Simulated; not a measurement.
# Se: response to strain

Se is deformed so: equal xx and yy strain of -2 %. What stress and forces result, by LAPW, PAW and all-electron datasets made for the crystal?

Computed with an electronic-structure code (DFT LDA, scalar-relativistic, unless a step's input says otherwise).

### 1 The starting structure

Symmetry: P3_221, No. 154, trigonal system. The conventional cell has a = 4.355 Å, b = 4.355 Å, c = 4.949 Å, α = 90.00°, β = 90.00°, γ = 120.00°. Se (site symmetry 2) has 2 Se at 2.32 Å as nearest neighbours.

As a file:

```
Se
1.0
     4.35517    0.00000    0.00000
    -2.17758    3.77169    0.00000
     0.00000    0.00000    4.94945
Se
3
Direct
  0.21700 0.00000 0.16667
  0.00000 0.21700 0.83333
  0.78300 0.78300 0.50000
```

Atoms are numbered in the order of the input: Se1, Se2, Se3.

### 2 The deformed structure

Space group P3_221 before, P3_221 after.

### 3 LAPW, all electrons

The input, input.yaml:

```yaml
crystal:
  lattice:
    - [4.268066284, 0.0, 0.0]
    - [-2.134033142, 3.696253827, 0.0]
    - [0.0, 0.0, 4.94945]
  atoms:
    - { symbol: Se, position: [0.217, 0.0, 0.1666666667] }
    - { symbol: Se, position: [0.0, 0.217, 0.8333333333] }
    - { symbol: Se, position: [0.783, 0.783, 0.5] }
kpoints:
  mp_grid: { grid: [8, 8, 6] }
  band_path:
    path:
      - [0.0, 0.0, 0.0]
      - [0.5, 0.0, 0.0]
      - [0.3333333333, 0.3333333333, 0.0]
      - [0.0, 0.0, 0.0]
      - [0.0, 0.0, 0.5]
      - [0.5, 0.0, 0.5]
      - [0.3333333333, 0.3333333333, 0.5]
      - [0.0, 0.0, 0.5]
      - [0.5, 0.0, 0.5]
    npoints: 5
scf:
  occupations: { method: fermi_dirac, width: 0.03 }
hamiltonian:
  xc: lda
  pseudopotentials: { kind: all_electron, lapw: { basis_error: 0.0005 } }
output:
  forces: true
  stress: true
  eigenvalues: true
```

Run with:

```console
> dft run input.yaml --threads 1 --pin off --max-ram 6144MiB --backend cpu --events-out ev --progress --plain --runs-dir out
```

Standard output (excerpt; [...] marks lines left out):

```text
LAPW: plane waves up to 10.039 Å⁻¹, error target 5.0e-4 eV per atom; small_component_spin mean_spin; Se in spheres of 1.151 Å, 24 of its electrons in bands, Dirac shells []
[...]
Pseudopotentials: kind: all_electron
Pseudopotential: Se, LAPW, valence charge 24, Koelling and Harmon's equation, gaussian nucleus
Functional definition: SPW92
[...]
Crystal: 3 atoms, lattice volume = 78.082 Å³
Basis set: ecut = 383.9649507754815 eV, 1323 PW (Γ), exchange–correlation at level 2
Bands: 44, of which v1, the nominal top of the filled ones, is band 36 counted from 1 (35 counted from 0)
Symmetry: 6 space group operations
Space group: P3221 (ITA 154), of the structure as read, at distance tolerance 4.3e-5 Å
k-points: 50 of 384 (time reversal used)
[...]
SCF iter   1: F=—  HF=-198119.764000 eV  |F-HF|=—  |Δ(HF+E_count)|=         —  Δρ=2.15e-2  dr2=2.44e-1  ethr=3.39e-4  ⟨swp⟩=2.8  Hψ=13712  notcnv=0
[...]
the basis was enlarged: its passes take 408.5 KiB over the memory plan, 1 of 1 planned eigensolver slots
[...]
SCF iter   8: F=-198119.656312 eV  HF=-198119.656312 eV  |F-HF|=2.18e-9  |Δ(HF+E_count)|=   3.15e-7  Δρ=4.56e-6  dr2=2.10e-8  ethr=9.34e-10  ⟨swp⟩=2.9  Hψ=6060  notcnv=0
[...]
NSCF: frozen V_eff on 41 k-points
SCF converged after 8 iterations
Free energy (F): -198119.656312 eV
[...]
E sigma→0 (E₀):  -198119.656312 eV
Fermi energy:    8.300945 eV
[...]
--- Forces (eV/Å), atoms counted from 1 ---
  atom   1  Se     1.35246865     0.00000000    -0.00000000
  atom   2  Se    -0.67623433     1.17127221    -0.00000000
  atom   3  Se    -0.67623433    -1.17127221     0.00000000
[...]
--- Stress (GPa, compression-positive) ---
        2.479283       0.000000      -0.000000
       -0.000000       2.479283      -0.000000
       -0.000000      -0.000000       5.616414
  P = ⅓ Tr σ = 3.5250 GPa (35.250 kbar)
--- Band table (eV; the first three rows and the last of 50) ---
[...]
```

Wall time 2.1 min (1 thread of Arm Neoverse V1, shared host); peak memory 0.5 GiB.

In short: pressure 3.52 GPa; gap 0.76 eV, indirect from L–H to H; largest force 1.352 eV/Å.

### 4 Frozen-core PAW

The input, input.yaml:

```yaml
crystal:
  lattice:
    - [4.268066284, 0.0, 0.0]
    - [-2.134033142, 3.696253827, 0.0]
    - [0.0, 0.0, 4.94945]
  atoms:
    - { symbol: Se, position: [0.217, 0.0, 0.1666666667] }
    - { symbol: Se, position: [0.0, 0.217, 0.8333333333] }
    - { symbol: Se, position: [0.783, 0.783, 0.5] }
kpoints:
  mp_grid: { grid: [8, 8, 6] }
scf:
  occupations: { method: fermi_dirac, width: 0.03 }
hamiltonian:
  xc: lda
  pseudopotentials: { kind: paw }
output:
  forces: true
  stress: true
  eigenvalues: true
  efg: { contact_densities: true }
```

Run with:

```console
> dft run input.yaml --threads 1 --pin off --max-ram 6144MiB --backend cpu --events-out ev --progress --plain --runs-dir out
```

Standard output (excerpt; [...] marks lines left out):

```text
[...]
Pseudopotentials: kind: paw
Pseudopotential: Se, paw, valence charge 16, recommended cutoff 420 eV (normal)
[... 1 set-up line as earlier in the session ...]
[...]
Crystal: 3 atoms, lattice volume = 78.082 Å³
Basis set: ecut = 420 eV, 1499 PW (Γ)
Bands: 29, of which v1, the nominal top of the filled ones, is band 24 counted from 1 (23 counted from 0)
[... 2 set-up lines as earlier in the session ...]
k-points: 50 of 384 (time reversal used)
[...]
SCF iter   1: F=—  HF=-16149.538173 eV  |F-HF|=—  |Δ(HF+E_count)|=         —  Δρ=5.16e-3  dr2=8.72e-3  ethr=1.77e-3  ⟨swp⟩=6.2  Hψ=6803  notcnv=0
[...]
SCF iter   6: F=-16149.535873 eV  HF=-16149.535873 eV  |F-HF|=1.54e-8  |Δ(HF+E_count)|=   2.21e-8  Δρ=6.94e-6  dr2=4.54e-8  ethr=2.08e-10  ⟨swp⟩=7.1  Hψ=6558  notcnv=0
[...]
SCF converged after 6 iterations
Free energy (F): -16149.535873 eV
[...]
  atom   1  Se     1.35362386     0.00000000    -0.00000000
  atom   2  Se    -0.67681193     1.17227265    -0.00000000
  atom   3  Se    -0.67681193    -1.17227265    -0.00000000
[...]
--- Stress (GPa, compression-positive) ---
        2.473153       0.000000      -0.000000
       -0.000000       2.473153      -0.000000
       -0.000000      -0.000000       5.608932
  P = ⅓ Tr σ = 3.5184 GPa (35.184 kbar)
--- PAW observables at the nuclei: V_zz in 10²¹ V/m², potentials from the cell's mean, atoms counted from 1 ---
  atom   1  Se V_zz =   -48.719636   η = 0.4137   by run symmetry: allowed
            electrostatic potential = -4708.175257 V   contact ρ = 261647.767984 e/Å³
  atom   2  Se V_zz =   -48.719636   η = 0.4137   by run symmetry: allowed
            electrostatic potential = -4708.175257 V   contact ρ = 261647.767984 e/Å³
  atom   3  Se V_zz =   -48.719636   η = 0.4137   by run symmetry: allowed
            electrostatic potential = -4708.175257 V   contact ρ = 261647.767984 e/Å³
--- Band table (eV; the first three rows and the last of 50) ---
[...]
```

Wall time 10 s (1 thread of Arm Neoverse V1, shared host); peak memory 0.34 GiB.

Result: pressure 3.52 GPa; gap on the k mesh 0.94 eV; largest force 1.354 eV/Å; Vzz Se1 -48.7 (η = 0.41) (10²¹ V/m²).

### 5 All-electron PAW on datasets made for the crystal

input.yaml: that of step 4 with these lines changed.

```diff
@@ -15,3 +15,3 @@
   xc: lda
-  pseudopotentials: { kind: paw }
+  pseudopotentials: { kind: all_electron, datasets: crystal }
 output:
```

Run with:

```console
> dft run input.yaml --threads 1 --pin off --max-ram 6144MiB --backend cpu --events-out ev --progress --plain --runs-dir out
```

Standard output:

```text
hamiltonian.pseudopotentials.datasets: crystal makes datasets for this crystal and solves the spheres of its atoms anew in each pass: cutoff 200.0 eV, the density's 1000.0 eV; for an error of 0.50 meV an atom under PBE, 1.5 meV for the cell; an energy difference from a run of another recipe may be off by several times the error for the cell, under r2SCAN by more, where some 0.1 meV an atom stays at smaller errors; Se in spheres of 1.148 Å, 6 of its electrons in bands, 10 on its site; only band paths and densities of states list, in semicore columns, the levels of the semicore shells that are solved separately: 3d of Se
Engine: dft
[... 1 set-up line as earlier in the session ...]
Pseudopotential: Se, paw, valence charge 16, recommended cutoff 200 eV (normal), Koelling and Harmon's equation, gaussian nucleus
[... 1 set-up line as earlier in the session ...]
  exchange = slater_x
  correlation = pw_c
Crystal: 3 atoms, lattice volume = 78.082 Å³
Basis set: ecut = 200 eV, 515 PW (Γ)
Bands: 13, of which v1, the nominal top of the filled ones, is band 9 counted from 1 (8 counted from 0)
[... 2 set-up lines as earlier in the session ...]
k-points: 50 of 384 (time reversal used)
Non-local potential: Se, projectors of the file, l = 0: 1, l = 1: 1
PAW form: soft (Blöchl's): semilocal exchange-correlation on the pseudo side does not see the compensation charge
PAW one-centre angular grid: Se, 110 points (default); XC on its mesh's 1843 points in the sphere
Initial density: superposition of atomic densities (neutral atoms: chi_scale 0, normalization atom)
Initial wavefunctions: pseudopotential atomic-orbital guess
Functional: x = slater, c = lda
iter 1 solved again at ethr=1.95e-3 eV; its pass at ethr=1.00e-1 eV (dr2=3.51e-1 eV) is discarded
SCF iter   1: F=—  HF=-198119.804788 eV  |F-HF|=—  |Δ(HF+E_count)|=         —  Δρ=2.76e-2  dr2=3.69e-1  ethr=1.95e-3  ⟨swp⟩=4.5  Hψ=4029  notcnv=0
preconditioner: auto → Resta (q_TF=auto, 2.136 Å⁻¹)  ε∞=4.1  [insulator: Δε(μ)=1.078 eV  Ē_g=10.050 eV  σ=0.030 eV  W_gap=1.00  n_scr=20 (ndim 8)  ℏωp=17.8 eV  f_vac=0.000  D(μ)=0.00/eV (n_scr^D=0)  ε∞_Penn≈4.1]
SCF iter   2: F=—  HF=-198119.686042 eV  |F-HF|=—  |Δ(HF+E_count)|=   1.19e-1  Δρ=1.39e-2  dr2=9.75e-2  ethr=1.95e-3  ⟨swp⟩=2.0  Hψ=1302  notcnv=0
iter 3 solved again at ethr=6.81e-6 eV; its pass at ethr=5.42e-4 eV (dr2=1.23e-3 eV) is discarded
SCF iter   3: F=—  HF=-198119.656588 eV  |F-HF|=—  |Δ(HF+E_count)|=   2.95e-2  Δρ=1.53e-3  dr2=1.30e-3  ethr=6.81e-6  ⟨swp⟩=3.7  Hψ=3503  notcnv=0  defer=18
SCF iter   4: F=—  HF=-198119.656658 eV  |F-HF|=—  |Δ(HF+E_count)|=   6.93e-5  Δρ=6.19e-4  dr2=2.35e-4  ethr=6.81e-6  ⟨swp⟩=2.1  Hψ=1126  notcnv=0  defer=5
SCF iter   5: F=—  HF=-198119.656720 eV  |F-HF|=—  |Δ(HF+E_count)|=   6.25e-5  Δρ=6.89e-5  dr2=4.25e-6  ethr=1.31e-6  ⟨swp⟩=2.1  Hψ=1111  notcnv=0  defer=3
SCF iter   6: F=—  HF=-198119.656722 eV  |F-HF|=—  |Δ(HF+E_count)|=   1.68e-6  Δρ=2.29e-5  dr2=5.36e-7  ethr=2.36e-8  ⟨swp⟩=2.2  Hψ=1114  notcnv=0  defer=3
SCF iter   7: F=-198119.656722 eV  HF=-198119.656722 eV  |F-HF|=9.31e-10  |Δ(HF+E_count)|=   2.16e-7  Δρ=3.69e-6  dr2=1.10e-8  ethr=2.98e-9  ⟨swp⟩=2.6  Hψ=1145  notcnv=0  defer=3
SCF 1 converged in 7 iterations: F = -198119.656714 eV  dr2 = 1.10e-8
  Residual-converged pass: ⟨swp⟩=4.0  Hψ=1792  notcnv=0  max |occ|·‖R‖ = 6.0e-6 eV (tolerance 6.5e-6 eV)  dr2=1.15e-8  dr2_onsite=1.07e-8  max |Δocc| = 1.6e-12
SCF converged after 7 iterations
Free energy (F): -198119.656714 eV
Harris-Foulkes:  -198119.656714 eV  (|F-HF|=9.31e-10)
Internal energy: -198119.656714 eV  (E = F + TS)
E sigma→0 (E₀):  -198119.656714 eV
Past the cutoff: the bands carry plane waves up to 1.75 times it, of which those up to 1.5 times it add -0.001626 eV an atom, each by itself; the spheres take 0.000078 eV an atom off the energy for waves past 1.75 times it
By the cutoff:   a pressure is off by up to 0.005 GPa (1.2 times the spheres' own share and the shells' term, over an atom's volume, and 0.004 GPa: a bound that held against runs at twice the plane waves)
Past the cutoffs: a stress includes 0.0015 GPa for waves and charges beyond them, in addition to the slope of what the spheres take
In the spheres:  the bands' charges fall short by 8.2e-8 e at most (sound up to 1e-3), those of shells solved beside the bands by 5.2e-8 e (sound up to 5e-4)
Fermi energy:    8.300991 eV
--- Per-component energies (eV) ---
  The terms above E_closure are by the made datasets' own strengths, without shells solved beside the bands.
--- Forces (eV/Å), atoms counted from 1 ---
  atom   1  Se     1.35291528     0.00000000     0.00000000
  atom   2  Se    -0.67645764     1.17165900     0.00000000
  atom   3  Se    -0.67645764    -1.17165900    -0.00000000
  max |Σ_I F_I| component: 2.22e-16 eV/Å
--- Stress (GPa, compression-positive) ---
        2.477438       0.000000      -0.000000
        0.000000       2.477438      -0.000000
       -0.000000      -0.000000       5.616064
  P = ⅓ Tr σ = 3.5236 GPa (35.236 kbar)
  It holds what live shells' own plane waves past their cutoff add
--- PAW observables at the nuclei: V_zz in 10²¹ V/m², potentials from the cell's mean, atoms counted from 1 ---
  atom   1  Se V_zz =   -49.280110   η = 0.4147   by run symmetry: allowed
            electrostatic potential = -4704.660066 V   contact ρ = 261713.462486 e/Å³
  atom   2  Se V_zz =   -49.280110   η = 0.4147   by run symmetry: allowed
            electrostatic potential = -4704.660066 V   contact ρ = 261713.462486 e/Å³
  atom   3  Se V_zz =   -49.280110   η = 0.4147   by run symmetry: allowed
            electrostatic potential = -4704.660066 V   contact ρ = 261713.462486 e/Å³
--- Band table (eV; the first three rows and the last of 50) ---
  k-point 0: bands = ["-8.6283", "-4.1911", "-4.1911", "3.7796", "3.7796", "3.9219", "5.5708", "5.5708", "7.4256", "9.8168", "9.8168"]
  k-point 1: bands = ["-8.4900", "-5.4081", "-2.9687", "3.3026", "3.9956", "4.0571", "5.6703", "5.7851", "7.1919", "9.5413", "9.5871"]
  k-point 2: bands = ["-8.0792", "-6.5042", "-1.9451", "2.7206", "4.1693", "4.2375", "5.8999", "6.2350", "6.6722", "9.1651", "9.1982"]
  k-point 49: bands = ["-7.0030", "-6.9524", "-2.7344", "1.5586", "2.6171", "2.6803", "6.4623", "7.2221", "7.8032", "8.7762", "10.7458"]
```

It took 11 s on 1 thread of Arm Neoverse V1, shared host; peak memory 0.43 GiB.

In short: pressure 3.52 GPa; gap on the k mesh 0.95 eV; largest force 1.353 eV/Å; Vzz Se1 -49.3 (η = 0.41) (10²¹ V/m²).

### 6 Side by side

Stress (GPa, compression positive):

```csv
method,xx,yy,zz,yz,xz,xy
LAPW,2.48,2.48,5.62,0.00,0.00,0.00
PAW,2.47,2.47,5.61,0.00,0.00,0.00
crystal datasets,2.48,2.48,5.62,0.00,0.00,0.00
```

Forces (eV/Å):

| atom | LAPW x | LAPW y | LAPW z | PAW x | PAW y | PAW z | crystal datasets x | crystal datasets y | crystal datasets z |
| --- | --- | --- | --- | --- | --- | --- | --- | --- | --- |
| Se1 | 1.352 | 0.000 | 0.000 | 1.354 | 0.000 | 0.000 | 1.353 | 0.000 | 0.000 |
| Se2 | -0.676 | 1.171 | 0.000 | -0.677 | 1.172 | 0.000 | -0.676 | 1.172 | 0.000 |
| Se3 | -0.676 | -1.171 | 0.000 | -0.677 | -1.172 | 0.000 | -0.676 | -1.172 | 0.000 |

```
          method  pressure (GPa)  gap on the k mesh (eV)  largest force (eV/Å)  Vzz Se1 (10²¹ V/m²)  SCF cycles, all passes
            LAPW            3.52                    0.95                 1.352                    –                       8
             PAW            3.52                    0.94                 1.354               -48.72                       6
crystal datasets            3.52                    0.95                 1.353               -49.28                       7
```

### 7 Outcome

```
                                 quantity                                           value
                                 pressure  LAPW 3.52, PAW 3.52, crystal datasets 3.52 GPa
largest shear or deviatoric stress (LAPW)                                        2.09 GPa
```

What this shows: The largest part of the stress beyond the pressure is 2.09 GPa in size, in the zz component; the atoms are carried along and not relaxed. No run of the undeformed cell stands beside it, so the pressure holds what the given cell had before the change. PAW: stress within 0.01 GPa of LAPW, forces within 1 meV/Å. Crystal datasets: stress within 0.01 GPa of LAPW, forces within 1 meV/Å.
